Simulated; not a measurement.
**Ionising polonium step by step, Po²¹⁺ to Po⁴¹⁺**

How much does each further electron of polonium cost? Each ion is computed in its NIST ground configuration. Each value is a difference of total energies (Δ-SCF).

Program: a radial shooting solver on a logarithmic mesh, Libxc functionals. Level of theory: Dirac Kohn-Sham, PBE, spin-unpolarised, spherical densities, finite nucleus; open shells fill j = l - 1/2 first. These are calculated values, not measurements, unless marked.

## 1. The system

- element: polonium (Z = 84)
- charges: 21 to 41
- first configuration: [Kr] 4d10 4f14 5s2 5p1
- last configuration: [Kr] 4d7

## 2. Po²¹⁺, [Kr] 4d10 4f14 5s2 5p1

The run's settings:

```text
Z 84
configuration [Kr] 4d10 4f14 5s2 5p1
relativity Dirac
functional pbe,pbe
spin unpolarised
j_filling energy
nucleus finite rms 5.5628 fm
c 137.035999084
```

## 3. Po²²⁺, [Kr] 4d10 4f14 5s2

Settings, as their differences from step 2:

```diff
@@ -1,3 +1,3 @@
 Z 84
-configuration [Kr] 4d10 4f14 5s2 5p1
+configuration [Kr] 4d10 4f14 5s2
 relativity Dirac
```

## 4. Po²³⁺, [Kr] 4d10 4f14 5s1

Settings, as their differences from step 3:

```diff
@@ -1,3 +1,3 @@
 Z 84
-configuration [Kr] 4d10 4f14 5s2
+configuration [Kr] 4d10 4f14 5s1
 relativity Dirac
```

## 5. Po²⁴⁺, [Kr] 4d10 4f14

Settings, as their differences from step 4:

```diff
@@ -1,3 +1,3 @@
 Z 84
-configuration [Kr] 4d10 4f14 5s1
+configuration [Kr] 4d10 4f14
 relativity Dirac
```

## 6. Po²⁵⁺, [Kr] 4d10 4f13

Settings, as their differences from step 5:

```diff
@@ -1,3 +1,3 @@
 Z 84
-configuration [Kr] 4d10 4f14
+configuration [Kr] 4d10 4f13
 relativity Dirac
```

## 7. Po²⁶⁺, [Kr] 4d10 4f12

Settings, as their differences from step 6:

```diff
@@ -1,3 +1,3 @@
 Z 84
-configuration [Kr] 4d10 4f13
+configuration [Kr] 4d10 4f12 5s0 5p0
 relativity Dirac
```

## 8. Po²⁷⁺, [Kr] 4d10 4f11

Settings, as their differences from step 7:

```diff
@@ -1,3 +1,3 @@
 Z 84
-configuration [Kr] 4d10 4f12 5s0 5p0
+configuration [Kr] 4d10 4f11
 relativity Dirac
```

## 9. Po²⁸⁺, [Kr] 4d10 4f10

Settings, as their differences from step 8:

```diff
@@ -1,3 +1,3 @@
 Z 84
-configuration [Kr] 4d10 4f11
+configuration [Kr] 4d10 4f10
 relativity Dirac
```

## 10. Po²⁹⁺, [Kr] 4d10 4f9

Settings, as their differences from step 9:

```diff
@@ -1,3 +1,3 @@
 Z 84
-configuration [Kr] 4d10 4f10
+configuration [Kr] 4d10 4f9
 relativity Dirac
```

## 11. Po³⁰⁺, [Kr] 4d10 4f8

Settings, as their differences from step 10:

```diff
@@ -1,3 +1,3 @@
 Z 84
-configuration [Kr] 4d10 4f9
+configuration [Kr] 4d10 4f8 5s0 5p0
 relativity Dirac
```

## 12. Po³¹⁺, [Kr] 4d10 4f7

Settings, as their differences from step 11:

```diff
@@ -1,3 +1,3 @@
 Z 84
-configuration [Kr] 4d10 4f8 5s0 5p0
+configuration [Kr] 4d10 4f7
 relativity Dirac
```

## 13. Po³²⁺, [Kr] 4d10 4f6

Settings, as their differences from step 12:

```diff
@@ -1,3 +1,3 @@
 Z 84
-configuration [Kr] 4d10 4f7
+configuration [Kr] 4d10 4f6
 relativity Dirac
```

## 14. Po³³⁺, [Kr] 4d10 4f5

Settings, as their differences from step 13:

```diff
@@ -1,3 +1,3 @@
 Z 84
-configuration [Kr] 4d10 4f6
+configuration [Kr] 4d10 4f5 5s0 5p0
 relativity Dirac
```

## 15. Po³⁴⁺, [Kr] 4d10 4f4

Settings, as their differences from step 14:

```diff
@@ -1,3 +1,3 @@
 Z 84
-configuration [Kr] 4d10 4f5 5s0 5p0
+configuration [Kr] 4d10 4f4
 relativity Dirac
```

## 16. Po³⁵⁺, [Kr] 4d10 4f3

Settings, as their differences from step 15:

```diff
@@ -1,3 +1,3 @@
 Z 84
-configuration [Kr] 4d10 4f4
+configuration [Kr] 4d10 4f3
 relativity Dirac
```

## 17. Po³⁶⁺, [Kr] 4d10 4f2

Settings, as their differences from step 16:

```diff
@@ -1,3 +1,3 @@
 Z 84
-configuration [Kr] 4d10 4f3
+configuration [Kr] 4d10 4f2
 relativity Dirac
```

## 18. Po³⁷⁺, [Kr] 4d10 4f1

Settings, as their differences from step 17:

```diff
@@ -1,3 +1,3 @@
 Z 84
-configuration [Kr] 4d10 4f2
+configuration [Kr] 4d10 4f1
 relativity Dirac
```

## 19. Po³⁸⁺, [Kr] 4d10

Settings, as their differences from step 18:

```diff
@@ -1,3 +1,3 @@
 Z 84
-configuration [Kr] 4d10 4f1
+configuration [Kr] 4d10
 relativity Dirac
```

## 20. Po³⁹⁺, [Kr] 4d9

Settings, as their differences from step 19:

```diff
@@ -1,3 +1,3 @@
 Z 84
-configuration [Kr] 4d10
+configuration [Kr] 4d9
 relativity Dirac
```

## 21. Po⁴⁰⁺, [Kr] 4d8

Settings, as their differences from step 20:

```diff
@@ -1,3 +1,3 @@
 Z 84
-configuration [Kr] 4d9
+configuration [Kr] 4d8 5s0 5p0
 relativity Dirac
```

## 22. Po⁴¹⁺, [Kr] 4d7

Settings, as their differences from step 21:

```diff
@@ -1,3 +1,3 @@
 Z 84
-configuration [Kr] 4d8 5s0 5p0
+configuration [Kr] 4d7
 relativity Dirac
```

Before running it: what results should come out? Wanted: for each run, species; configuration; Δ-SCF; −ε(HOMO); NIST; error.

The runs gave:

| species | configuration | Δ-SCF (eV) | −ε(HOMO) (eV) | NIST (eV) | error (%) |
| --- | --- | --- | --- | --- | --- |
| Po²¹⁺ | [Kr] 4d10 4f14 5s2 5p1 | 578.26 | 563.54 | 590 (theory) | -2.0 |
| Po²²⁺ | [Kr] 4d10 4f14 5s2 | 659.30 | 643.97 | 670 (theory) | -1.6 |
| Po²³⁺ | [Kr] 4d10 4f14 5s1 | 690.15 | 674.67 | 700 (theory) | -1.4 |
| Po²⁴⁺ | [Kr] 4d10 4f14 | 783.17 | 757.69 | 740 (theory) | +5.8 |
| Po²⁵⁺ | [Kr] 4d10 4f13 | 834.95 | 808.86 | 800 (theory) | +4.4 |
| Po²⁶⁺ | [Kr] 4d10 4f12 | 887.90 | 861.23 | 870 (theory) | +2.1 |
| Po²⁷⁺ | [Kr] 4d10 4f11 | 942.00 | 914.76 | 930 (theory) | +1.3 |
| Po²⁸⁺ | [Kr] 4d10 4f10 | 997.25 | 969.44 | 990 (theory) | +0.7 |
| Po²⁹⁺ | [Kr] 4d10 4f9 | 1053.6 | 1025.2 | 1060 (theory) | -0.6 |
| Po³⁰⁺ | [Kr] 4d10 4f8 | 1111.1 | 1082.2 | 1120 (theory) | -0.8 |
| Po³¹⁺ | [Kr] 4d10 4f7 | 1169.7 | 1140.2 | 1180 (theory) | -0.9 |
| Po³²⁺ | [Kr] 4d10 4f6 | 1237.8 | 1207.6 | 1250 (theory) | -1.0 |
| Po³³⁺ | [Kr] 4d10 4f5 | 1299.0 | 1268.2 | 1320 (theory) | -1.6 |
| Po³⁴⁺ | [Kr] 4d10 4f4 | 1361.3 | 1330.0 | 1380 (theory) | -1.4 |
| Po³⁵⁺ | [Kr] 4d10 4f3 | 1424.6 | 1392.8 | 1440 (theory) | -1.1 |
| Po³⁶⁺ | [Kr] 4d10 4f2 | 1489.0 | 1456.6 | 1510 (theory) | -1.4 |
| Po³⁷⁺ | [Kr] 4d10 4f1 | 1554.4 | 1521.5 | 1570 (theory) | -1.0 |
| Po³⁸⁺ | [Kr] 4d10 | 1865.8 | 1835.0 | 1865 (theory) | +0.0 |
| Po³⁹⁺ | [Kr] 4d9 | 1927.6 | 1896.6 | 1923 (theory) | +0.2 |
| Po⁴⁰⁺ | [Kr] 4d8 | 1990.1 | 1958.7 | 1986 (theory) | +0.2 |

What this shows: Reference values: NIST Atomic Spectra Database (exp. measured, semi-emp. semi-empirical, theory a theoretical value adopted there). The steepest step, after dividing by the final charge, comes at Po³⁸⁺ in [Kr] 4d10, where the value goes from 1554.4 to 1865.8 eV. There the highest level belongs to another shell. Minus the highest eigenvalue gives 97 to 98 % of the Δ-SCF value along the ladder. Spin polarisation and multiplet splitting are left out, so open shells lie too high by an amount that depends on their filling.

Timing: 21 timed runs behind this took 0.11 to 0.14 s of wall time each (median 0.13 s), on one thread (processor not recorded).
